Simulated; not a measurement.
# SiO2: further runs on a relaxed guess, part 2 of 2

The task, for SiO2: compute bands, density of states and charges, tighten the relaxation, compute its phonons and repeat the electronic structure at other levels of theory.

DFT PBE+D3(BJ), scalar-relativistic, plane waves, PAW. Earlier steps stand in the parts before.

**4. Phonon dispersion**

input.yaml

```yaml
crystal:
  lattice:
    - [2.7250601426, 0.0, 0.0]
    - [0.0, 3.3702214941, 0.0]
    - [0.0, 0.0, 38.16023776]
  atoms:
    - { symbol: Si, position: [0.5, 0.5, 0.2596796187] }
    - { symbol: Si, position: [0.0, 0.0, 0.3168367054] }
    - { symbol: O, position: [0.0, 0.5, 0.2352729921] }
    - { symbol: O, position: [0.0, 0.5, 0.3014156602] }
    - { symbol: O, position: [0.5, 0.0, 0.341243332] }
    - { symbol: O, position: [0.5, 0.0, 0.2751006639] }
  periodic: [true, true, false]
basis:
  ecutwfc: 420
kpoints:
  mp_grid: { grid: [8, 8, 1] }
hamiltonian:
  xc: pbe
  dispersion: d3bj
scf:
  occupations: { method: fixed }
output:
  eigenvalues: true
phonons:
  method: dfpt
  eigenvectors: true
  qmesh: [2, 2, 1]
  temperatures: { t_max: 1000, t_step: 100 }
  qpath:
    path:
      - [[0.0, 0.0, 0.0], [0.5, 0.0, 0.0], [0.5, 0.5, 0.0], [0.0, 0.5, 0.0], [0.0, 0.0, 0.0], [0.0, 0.0, 0.5], [0.5, 0.0, 0.5], [0.5, 0.5, 0.5], [0.0, 0.5, 0.5], [0.0, 0.0, 0.5]]
      - [[0.5, 0.0, 0.0], [0.5, 0.0, 0.5]]
      - [[0.0, 0.5, 0.0], [0.0, 0.5, 0.5]]
      - [[0.5, 0.5, 0.0], [0.5, 0.5, 0.5]]
    npoints: 8
```

Started as:

```
> dft run input.yaml --threads 1 --pin off --max-ram 2560MiB --backend cpu --events-out ev --progress --plain --runs-dir out
```

Output:

```text
Warning: crystal.symmetry: narrowed to the stabiliser of the run's FFT grids — unitary ops 8 → 4. A phonons.method: dfpt run fills in the rows of the dynamical matrix that it does not solve by its symmetry operations, which is exact only for operations that map its FFT grids onto themselves: filled in by any other, the frequencies could depend on the order in which like atoms are typed, or, by more than the grids' own error, on where the crystal sits among the grids' points. Excluded: 4 operations. The run can therefore solve more perturbations, solve them on more k-points, or both, and cost more. For want of the inversions among the excluded, the run solves 3 more atoms at a wavevector off the zone centre, unless another operation that is kept relates them there. What has been solved is averaged at the end over the group as it would stand without this narrowing, so modes that an excluded operation of that group ties stay degenerate at the zone centre, at a listed wavevector and on phonons.qmesh. The frequencies solved at two wavevectors that only an excluded operation relates can part slightly; on phonons.qmesh the dispersion is of the mean of their matrices. The dense grid has 20×24×256 points. For the translation: 4 operations, by (0.5, 0.5, 0.57651632) in fractions of the vectors along which the grid is laid, which is no whole number of grid spacings to 0.0001 of a spacing. Where that is a fraction whose denominator has no prime factor over 5 and divides a length that a grid can have (4096 at the most), another basis.ecutrho_ratio of 4 or more, another basis.ecutwfc, or accuracy: high, or medium where the input is at high, can give a grid that fits it (a half needs an even number of points, a quarter a multiple of four); the run can then solve fewer perturbations, or solve them on fewer k-points, but it stands on another grid, and a grid that fits is not thereby better converged. Where it is not, no grid fits. A small offset from such a fraction is changed by typing the atoms to more digits, or about another origin; another origin leaves a centring's translation as it is, and the part of a screw's or a glide's along its axis or plane. phonons.method: fd is no sure way round: it reduces its displacements by the same operations, its group is not narrowed and it draws no notice of that. dft run --dry-run shows the grid and draws this notice; the count of symmetry operations that it prints for the crystal is that of the run's own SCF. More: phonons.method in the input reference, under Limitations
Warning: RAYON_NUM_THREADS=1 ignored (pool sized by the plan → 1); use --threads N
Engine: dft, x86_64-unknown-linux-gnu
Pseudopotentials: kind: paw
Pseudopotential: Si, paw, valence charge 4, recommended cutoff 420 eV (normal), Si.paw
Pseudopotential: O, paw, valence charge 6, recommended cutoff 420 eV (normal), O.paw
Functional definition: PBE
  parameter kappa = 0.804
  parameter beta = 0.06672455060314922
  exchange = pbe_x(kappa = kappa, mu = beta*pi^2/3)
  correlation = pbe_c(beta = beta)
Crystal: 6 atoms, lattice volume = 350.466 Å³
Basis set: ecut = 420 eV, 6925 PW (Γ), exchange–correlation on 40×48×512 points (8 copies of the dense FFT grid, shifted against one another)
Bands: 22, of which v1, the nominal top of the filled ones, is band 16 counted from 1 (15 counted from 0)
Symmetry: 8 space group operations
k-points: 25 of 64 (irreducible under 4 space group operations)
Non-local potential: Si, projectors of the file, l = 0: 2, l = 1: 2, l = 2: 2
Non-local potential: O, projectors of the file, l = 0: 2, l = 1: 2, l = 2: 1
PAW form: soft (Blöchl's): semilocal exchange-correlation on the pseudo side does not see the compensation charge
PAW one-centre angular grid: Si, 110 points (default); XC on 64 Gauss nodes
PAW one-centre angular grid: O, 110 points (default); XC on 64 Gauss nodes
Initial density: superposition of atomic densities (neutral atoms: chi_scale 0, normalization atom), corrected by the library's trained network
Initial wavefunctions: pseudopotential atomic-orbital guess
Functional: x = pbe(κ = 0.804, μ = 0.2195149727645171), c = pbe(β = 0.06672455060314922)
SCF iter   1: F=—  HF=-3546.868043 eV  |F-HF|=—  |Δ(HF+E_count)|=         —  Δρ=2.12e-3  dr2=2.36e-2  ethr=1.77e-3  ⟨swp⟩=7.8  Hψ=3742  notcnv=0  defer=100
preconditioner: auto → Resta (q_TF=auto, 1.831 Å⁻¹)  ε∞=1.5  [insulator: Δε(μ)=5.792 eV  Ē_g=16.628 eV  n_scr=22 (ndim 8)  ℏωp=11.2 eV  f_vac=0.820  ε∞_Penn≈1.5  vacuum switching on, ρ_ref=2.0e-2 e/Å³]
SCF iter   2: F=—  HF=-3546.866823 eV  |F-HF|=—  |Δ(HF+E_count)|=   1.22e-3  Δρ=1.62e-3  dr2=6.74e-3  ethr=7.39e-5  ⟨swp⟩=5.1  Hψ=1713  notcnv=0  defer=100
SCF iter   3: F=—  HF=-3546.865987 eV  |F-HF|=—  |Δ(HF+E_count)|=   8.36e-4  Δρ=5.03e-4  dr2=6.32e-4  ethr=2.11e-5  ⟨swp⟩=4.2  Hψ=1207  notcnv=0  defer=100
SCF iter   4: F=—  HF=-3546.866527 eV  |F-HF|=—  |Δ(HF+E_count)|=   5.40e-4  Δρ=1.29e-4  dr2=3.45e-5  ethr=1.98e-6  ⟨swp⟩=3.5  Hψ=1098  notcnv=0  defer=100
SCF iter   5: F=—  HF=-3546.866583 eV  |F-HF|=—  |Δ(HF+E_count)|=   5.52e-5  Δρ=2.14e-5  dr2=7.34e-7  ethr=1.08e-7  ⟨swp⟩=3.5  Hψ=1288  notcnv=0  defer=100
SCF iter   6: F=—  HF=-3546.866640 eV  |F-HF|=—  |Δ(HF+E_count)|=   5.78e-5  Δρ=5.43e-6  dr2=7.24e-8  ethr=2.29e-9  ⟨swp⟩=3.8  Hψ=1326  notcnv=0  defer=100
SCF iter   7: F=—  HF=-3546.866640 eV  |F-HF|=—  |Δ(HF+E_count)|=   7.11e-9  Δρ=1.23e-6  dr2=2.51e-9  ethr=2.26e-10  ⟨swp⟩=3.1  Hψ=1147  notcnv=0  defer=100
SCF iter   8: F=—  HF=-3546.866640 eV  |F-HF|=—  |Δ(HF+E_count)|=   3.47e-8  Δρ=2.57e-7  dr2=1.49e-10  ethr=7.84e-12  ⟨swp⟩=3.6  Hψ=1293  notcnv=0  defer=100
SCF iter   9: F=-3546.866640 eV  HF=-3546.866640 eV  |F-HF|=2.32e-11  |Δ(HF+E_count)|=  5.56e-10  Δρ=2.91e-8  dr2=1.84e-12  ethr=1.00e-12  ⟨swp⟩=32.5  Hψ=7666  notcnv=0
SCF 1 converged in 9 iterations: F = -3546.866640 eV  dr2 = 1.84e-12
NSCF: frozen V_eff on 25 k-points
NSCF: frozen V_eff on 25 k-points
DFPT response loops at q = (0, 0, 0) (fractional): preconditioner auto → none (the input reference at scf.mixing.eps_inf says where Resta's filter doesn't serve); β = 0.50; Broyden in place of MSR1
NSCF: frozen V_eff on 50 k-points
DFPT response loops at q = (0, -0.5, 0) (fractional): mixed as the last ones told, above
NSCF: frozen V_eff on 50 k-points
DFPT response loops at q = (-0.5, 0, 0) (fractional): mixed as the last ones told, above
```

Wall time 9.4 min (1 thread of Intel Xeon 6975P-C (Granite Rapids), shared host).

Time ran out before the run ended; nothing from it is used below.

**5. Phonons at the zone centre**

Changes to input.yaml since step 4:

```diff
@@ -27,10 +27 @@
   eigenvectors: true
-  qmesh: [2, 2, 1]
-  temperatures: { t_max: 1000, t_step: 100 }
-  qpath:
-    path:
-      - [[0.0, 0.0, 0.0], [0.5, 0.0, 0.0], [0.5, 0.5, 0.0], [0.0, 0.5, 0.0], [0.0, 0.0, 0.0], [0.0, 0.0, 0.5], [0.5, 0.0, 0.5], [0.5, 0.5, 0.5], [0.0, 0.5, 0.5], [0.0, 0.0, 0.5]]
-      - [[0.5, 0.0, 0.0], [0.5, 0.0, 0.5]]
-      - [[0.0, 0.5, 0.0], [0.0, 0.5, 0.5]]
-      - [[0.5, 0.5, 0.0], [0.5, 0.5, 0.5]]
-    npoints: 8
```

Started as:

```
> dft run input.yaml --threads 1 --pin off --max-ram 2560MiB --backend cpu --events-out ev --progress --plain --runs-dir out
```

Output:

```text
Warning: crystal.symmetry: narrowed to the stabiliser of the run's FFT grids — unitary ops 8 → 4. A phonons.method: dfpt run fills in the rows of the dynamical matrix that it does not solve by its symmetry operations, which is exact only for operations that map its FFT grids onto themselves: filled in by any other, the frequencies could depend on the order in which like atoms are typed, or, by more than the grids' own error, on where the crystal sits among the grids' points. Excluded: 4 operations. The run can therefore solve more perturbations, solve them on more k-points, or both, and cost more. What has been solved is averaged at the end over the group as it would stand without this narrowing, so modes that an excluded operation of that group ties stay degenerate at the zone centre, at a listed wavevector and on phonons.qmesh. The frequencies solved at two wavevectors that only an excluded operation relates can part slightly; on phonons.qmesh the dispersion is of the mean of their matrices. The dense grid has 20×24×256 points. For the translation: 4 operations, by (0.5, 0.5, 0.57651632) in fractions of the vectors along which the grid is laid, which is no whole number of grid spacings to 0.0001 of a spacing. Where that is a fraction whose denominator has no prime factor over 5 and divides a length that a grid can have (4096 at the most), another basis.ecutrho_ratio of 4 or more, another basis.ecutwfc, or accuracy: high, or medium where the input is at high, can give a grid that fits it (a half needs an even number of points, a quarter a multiple of four); the run can then solve fewer perturbations, or solve them on fewer k-points, but it stands on another grid, and a grid that fits is not thereby better converged. Where it is not, no grid fits. A small offset from such a fraction is changed by typing the atoms to more digits, or about another origin; another origin leaves a centring's translation as it is, and the part of a screw's or a glide's along its axis or plane. phonons.method: fd is no sure way round: it reduces its displacements by the same operations, its group is not narrowed and it draws no notice of that. dft run --dry-run shows the grid and draws this notice; the count of symmetry operations that it prints for the crystal is that of the run's own SCF. More: phonons.method in the input reference, under Limitations
Warning: RAYON_NUM_THREADS=1 ignored (pool sized by the plan → 1); use --threads N
Engine: dft, x86_64-unknown-linux-gnu
Pseudopotentials: kind: paw
Pseudopotential: Si, paw, valence charge 4, recommended cutoff 420 eV (normal), Si.paw
Pseudopotential: O, paw, valence charge 6, recommended cutoff 420 eV (normal), O.paw
Functional definition: PBE
  parameter kappa = 0.804
  parameter beta = 0.06672455060314922
  exchange = pbe_x(kappa = kappa, mu = beta*pi^2/3)
  correlation = pbe_c(beta = beta)
Crystal: 6 atoms, lattice volume = 350.466 Å³
Basis set: ecut = 420 eV, 6925 PW (Γ), exchange–correlation on 40×48×512 points (8 copies of the dense FFT grid, shifted against one another)
Bands: 22, of which v1, the nominal top of the filled ones, is band 16 counted from 1 (15 counted from 0)
Symmetry: 8 space group operations
k-points: 25 of 64 (irreducible under 4 space group operations)
Non-local potential: Si, projectors of the file, l = 0: 2, l = 1: 2, l = 2: 2
Non-local potential: O, projectors of the file, l = 0: 2, l = 1: 2, l = 2: 1
PAW form: soft (Blöchl's): semilocal exchange-correlation on the pseudo side does not see the compensation charge
PAW one-centre angular grid: Si, 110 points (default); XC on 64 Gauss nodes
PAW one-centre angular grid: O, 110 points (default); XC on 64 Gauss nodes
Initial density: superposition of atomic densities (neutral atoms: chi_scale 0, normalization atom), corrected by the library's trained network
Initial wavefunctions: pseudopotential atomic-orbital guess
Functional: x = pbe(κ = 0.804, μ = 0.2195149727645171), c = pbe(β = 0.06672455060314922)
SCF iter   1: F=—  HF=-3546.868043 eV  |F-HF|=—  |Δ(HF+E_count)|=         —  Δρ=2.12e-3  dr2=2.36e-2  ethr=1.77e-3  ⟨swp⟩=7.8  Hψ=3742  notcnv=0  defer=100
preconditioner: auto → Resta (q_TF=auto, 1.831 Å⁻¹)  ε∞=1.5  [insulator: Δε(μ)=5.792 eV  Ē_g=16.628 eV  n_scr=22 (ndim 8)  ℏωp=11.2 eV  f_vac=0.820  ε∞_Penn≈1.5  vacuum switching on, ρ_ref=2.0e-2 e/Å³]
SCF iter   2: F=—  HF=-3546.866823 eV  |F-HF|=—  |Δ(HF+E_count)|=   1.22e-3  Δρ=1.62e-3  dr2=6.74e-3  ethr=7.39e-5  ⟨swp⟩=5.1  Hψ=1713  notcnv=0  defer=100
SCF iter   3: F=—  HF=-3546.865987 eV  |F-HF|=—  |Δ(HF+E_count)|=   8.36e-4  Δρ=5.03e-4  dr2=6.32e-4  ethr=2.11e-5  ⟨swp⟩=4.2  Hψ=1207  notcnv=0  defer=100
SCF iter   4: F=—  HF=-3546.866527 eV  |F-HF|=—  |Δ(HF+E_count)|=   5.40e-4  Δρ=1.29e-4  dr2=3.45e-5  ethr=1.98e-6  ⟨swp⟩=3.5  Hψ=1098  notcnv=0  defer=100
SCF iter   5: F=—  HF=-3546.866583 eV  |F-HF|=—  |Δ(HF+E_count)|=   5.52e-5  Δρ=2.14e-5  dr2=7.34e-7  ethr=1.08e-7  ⟨swp⟩=3.5  Hψ=1288  notcnv=0  defer=100
SCF iter   6: F=—  HF=-3546.866640 eV  |F-HF|=—  |Δ(HF+E_count)|=   5.78e-5  Δρ=5.43e-6  dr2=7.24e-8  ethr=2.29e-9  ⟨swp⟩=3.8  Hψ=1326  notcnv=0  defer=100
SCF iter   7: F=—  HF=-3546.866640 eV  |F-HF|=—  |Δ(HF+E_count)|=   7.11e-9  Δρ=1.23e-6  dr2=2.51e-9  ethr=2.26e-10  ⟨swp⟩=3.1  Hψ=1147  notcnv=0  defer=100
SCF iter   8: F=—  HF=-3546.866640 eV  |F-HF|=—  |Δ(HF+E_count)|=   3.47e-8  Δρ=2.57e-7  dr2=1.49e-10  ethr=7.84e-12  ⟨swp⟩=3.6  Hψ=1293  notcnv=0  defer=100
SCF iter   9: F=-3546.866640 eV  HF=-3546.866640 eV  |F-HF|=7.28e-12  |Δ(HF+E_count)|=  5.56e-10  Δρ=2.91e-8  dr2=1.84e-12  ethr=1.00e-12  ⟨swp⟩=34.6  Hψ=7455  notcnv=0
SCF 1 converged in 9 iterations: F = -3546.866640 eV  dr2 = 1.84e-12
DFPT response loops at Γ: preconditioner auto → none (the input reference at scf.mixing.eps_inf says where Resta's filter doesn't serve); β = 0.50; Broyden in place of MSR1
Step cancelled. What follows is not a result of the run: it is the report of the last solve that finished, which converged after 9 SCF iterations.
Free energy (F): -3546.866640 eV
Harris-Foulkes:  -3546.866640 eV  (|F-HF|=7.28e-12)
Internal energy: -3546.866640 eV  (E = F + TS)
E sigma→0 (E₀):  -3546.866640 eV
Fermi energy:    -9.055668 eV
--- Per-component energies (eV) ---
  E_band       = -516.030699
  E_kinetic    = 806.483777
  E_local      = -80778.595481  (includes V_loc(G=0)·N_el)
  E_nonlocal   = 237.086625
  E_hartree    = 39923.581444
  E_xc         = -410.344790
  E_vxc        = -477.128719  (∫ρ·V_xc dr)
  E_paw        = -1660.406032  (= ΣΔE_a)
  E_vpaw       = -151.049826  (= ΣTr[D̂ρ^β])
  E_aug_tail   = 0.010130  (compensation charges beyond the density's cutoff)
  E_ewald      = 38336.239896
  E_disp       = -0.922208  (pairwise vdW)
  E_smearing   = -0.000000  (= −TS)
  E_closure    = 0.000000  (closes the sum)
  Σ components = -3546.866640   (vs F -3546.866640, Δ=0.00e0)
--- Band table (eV; the first three rows and the last of 25) ---
  k-point 0: bands = ["-30.1998", "-27.5815", "-26.3810", "-25.7830", "-16.7615", "-14.7137", "-13.4566", "-13.2910", "-12.9335", "-12.0656", "-11.1655", "-11.0644", "-9.9430", "-9.8329", "-9.4889", "-9.0557", "-3.1381", "-2.9950", "-1.2120 (-1.2120°)", "-0.2633 (-0.2646°)", "-0.0483", "0.2585"]
  k-point 1: bands = ["-30.0685", "-27.5171", "-26.4002", "-26.0022", "-16.9522", "-14.5279", "-14.3500", "-12.8404", "-12.2952", "-12.0433", "-11.1519", "-11.0617", "-10.4182", "-9.7155", "-9.4056", "-9.2083", "-2.7060", "-2.6513", "-1.0857 (-1.0857°)", "-0.1003 (-0.1011°)", "0.1340", "0.4403"]
  k-point 2: bands = ["-29.6834", "-27.3403", "-26.5952", "-26.4685", "-17.1798", "-15.5634", "-13.6969", "-12.5829", "-11.9896", "-11.7895", "-11.0426", "-10.9883", "-10.7814", "-10.0024", "-9.6210", "-9.1303", "-1.7091", "-1.6772", "-0.7050 (-0.7050°)", "0.2645 (0.2645°)", "0.6621", "0.8534"]
  k-point 24: bands = ["-27.2855", "-27.2855", "-25.9993", "-25.9993", "-18.2833", "-18.2833", "-14.8243", "-14.8243", "-13.5084", "-13.5084", "-11.6706", "-11.6706", "-10.0447", "-10.0447", "-9.3687", "-9.3687", "0.1796", "0.1796", "0.8849", "0.8849", "3.2416", "3.2416"]
  ° read free of the cell's end (the report's vacuum.weakly_bound_levels)
End of that report.
Error: SIGTERM received: cancelled by the caller after 14 completed zone-centre DFPT responses
```

It took 3 min on 1 thread of Intel Xeon 6975P-C (Granite Rapids), shared host.

The run hit its time limit, so its numbers aren't used.

**6. Level of theory: LDA**

input.yaml

```yaml
crystal:
  lattice:
    - [2.7249472517, 0.0, 0.0]
    - [0.0, 3.3705832653, 0.0]
    - [0.0, 0.0, 38.16023776]
  atoms:
    - { symbol: Si, position: [0.5, 0.5, 0.2596890389] }
    - { symbol: Si, position: [0.0, 0.0, 0.3168272852] }
    - { symbol: O, position: [0.0, 0.5, 0.2352790434] }
    - { symbol: O, position: [0.0, 0.5, 0.3014135166] }
    - { symbol: O, position: [0.5, 0.0, 0.3412372807] }
    - { symbol: O, position: [0.5, 0.0, 0.2751028075] }
  periodic: [true, true, false]
basis:
  ecutwfc: 420
kpoints:
  mp_grid: { grid: [8, 8, 1] }
  band_path:
    path:
      - [0.0, 0.0, 0.0]
      - [0.5, 0.0, 0.0]
      - [0.5, 0.5, 0.0]
      - [0.0, 0.5, 0.0]
      - [0.0, 0.0, 0.0]
    npoints: 14
hamiltonian:
  xc: lda
scf:
  occupations: { method: gaussian, width: 0.02 }
  n_extra_bands: 15
output:
  forces: true
  stress: true
  eigenvalues: true
  populations: true
  dos: { projected: true, de: 0.02, nscf_kmesh: { grid: [12, 12, 1] } }
  bader: true
  write_density: true
  write_potential: true
  elf: true
  volumetric_format: npy
```

Started as:

```
> dft run input.yaml --threads 1 --pin off --max-ram 2560MiB --backend cpu --events-out ev --progress --plain --runs-dir out
```

Output:

```text
Warning: RAYON_NUM_THREADS=1 ignored (pool sized by the plan → 1); use --threads N
scf.n_extra_bands = 15 over 16 filled bands (N_el = 32.0): the run solves 31 bands
Engine: dft, x86_64-unknown-linux-gnu
Pseudopotentials: kind: paw
Pseudopotential: Si, paw, valence charge 4, recommended cutoff 420 eV (normal), Si.paw
Pseudopotential: O, paw, valence charge 6, recommended cutoff 420 eV (normal), O.paw
Functional definition: SPW92
  exchange = slater_x
  correlation = pw_c
Crystal: 6 atoms, lattice volume = 350.489 Å³
Basis set: ecut = 420 eV, 6925 PW (Γ)
Bands: 31, of which v1, the nominal top of the filled ones, is band 16 counted from 1 (15 counted from 0)
Symmetry: 8 space group operations
Space group: Pmmn (ITA 59), of the structure as read, at distance tolerance 7.1e-5 Å
k-points: 25 of 64
Non-local potential: Si, projectors of the file, l = 0: 2, l = 1: 2, l = 2: 2
Non-local potential: O, projectors of the file, l = 0: 2, l = 1: 2, l = 2: 1
PAW form: soft (Blöchl's): semilocal exchange-correlation on the pseudo side does not see the compensation charge
PAW frozen core: Si, regenerated for the run's functional, and the local potential with it (the file was generated under x = pbe(κ = 0.804, μ = 0.2195149727645171), c = pbe(β = 0.06672455060314922))
PAW frozen core: O, regenerated for the run's functional, and the local potential with it (the file was generated under x = pbe(κ = 0.804, μ = 0.2195149727645171), c = pbe(β = 0.06672455060314922))
PAW one-centre angular grid: Si, 110 points (default); XC on 64 Gauss nodes
PAW one-centre angular grid: O, 110 points (default); XC on 64 Gauss nodes
Initial density: superposition of atomic densities (neutral atoms: chi_scale 0, normalization atom), corrected by the library's trained network
Initial wavefunctions: pseudopotential atomic-orbital guess
Functional: x = slater, c = lda
SCF iter   1: F=—  HF=-3443.721406 eV  |F-HF|=—  |Δ(HF+E_count)|=         —  Δρ=6.36e-3  dr2=1.26e-1  ethr=1.77e-3  ⟨swp⟩=14.0  Hψ=7646  notcnv=0  defer=60
preconditioner: auto → Resta (q_TF=auto, 1.831 Å⁻¹)  ε∞=1.4  [insulator: Δε(μ)=5.613 eV  Ē_g=18.281 eV  σ=0.020 eV  W_gap=1.00  n_scr=22 (ndim 8)  ℏωp=11.2 eV  f_vac=0.820  D(μ)=0.00/eV (n_scr^D=0)  ε∞_Penn≈1.4  vacuum switching on, ρ_ref=2.4e-2 e/Å³]
SCF iter   2: F=—  HF=-3443.686621 eV  |F-HF|=—  |Δ(HF+E_count)|=   3.48e-2  Δρ=2.48e-3  dr2=1.01e-2  ethr=3.93e-4  ⟨swp⟩=4.1  Hψ=1872  notcnv=0  defer=240
SCF iter   3: F=—  HF=-3443.684008 eV  |F-HF|=—  |Δ(HF+E_count)|=   2.61e-3  Δρ=8.21e-4  dr2=1.24e-3  ethr=3.16e-5  ⟨swp⟩=3.4  Hψ=1356  notcnv=0  defer=246
SCF iter   4: F=—  HF=-3443.684122 eV  |F-HF|=—  |Δ(HF+E_count)|=   1.14e-4  Δρ=4.65e-4  dr2=6.93e-4  ethr=3.86e-6  ⟨swp⟩=4.0  Hψ=1431  notcnv=0  defer=246
SCF iter   5: F=—  HF=-3443.684008 eV  |F-HF|=—  |Δ(HF+E_count)|=   1.14e-4  Δρ=5.75e-5  dr2=5.33e-6  ethr=2.17e-6  ⟨swp⟩=3.2  Hψ=1145  notcnv=0  defer=246
SCF iter   6: F=—  HF=-3443.684066 eV  |F-HF|=—  |Δ(HF+E_count)|=   5.80e-5  Δρ=1.27e-5  dr2=3.49e-7  ethr=1.66e-8  ⟨swp⟩=3.8  Hψ=1621  notcnv=0  defer=246
SCF iter   7: F=-3443.684066 eV  HF=-3443.684066 eV  |F-HF|=9.84e-9  |Δ(HF+E_count)|=   1.00e-7  Δρ=3.86e-6  dr2=3.11e-8  ethr=3.13e-10  ⟨swp⟩=39.6  Hψ=12212  notcnv=0
SCF 1 converged in 7 iterations: F = -3443.684066 eV  dr2 = 3.11e-8
NSCF: frozen V_eff on 57 k-points
NSCF: frozen V_eff on 49 k-points
```

Run time: 72 s. Hardware: 1 thread of Intel Xeon 6975P-C (Granite Rapids), shared host.

It was stopped at the time limit.

**7. What came out**

This closing draws on all 2 parts.

| quantity | value |
| --- | --- |
| gap | 5.92 eV, direct on the path |
| Bader charges | Si +3.24, O -1.64 to -1.60 e |

What this shows: The gap is 5.92 eV, with the valence top at Γ and the conduction bottom at Γ on the path. Of the projected weight, the top eV of the valence band is O 2p (98 %), and the lowest eV of the conduction band Si 3s (49 %) and O 2p (21 %). Bader charges of up to 3.2 e point to largely ionic bonding.
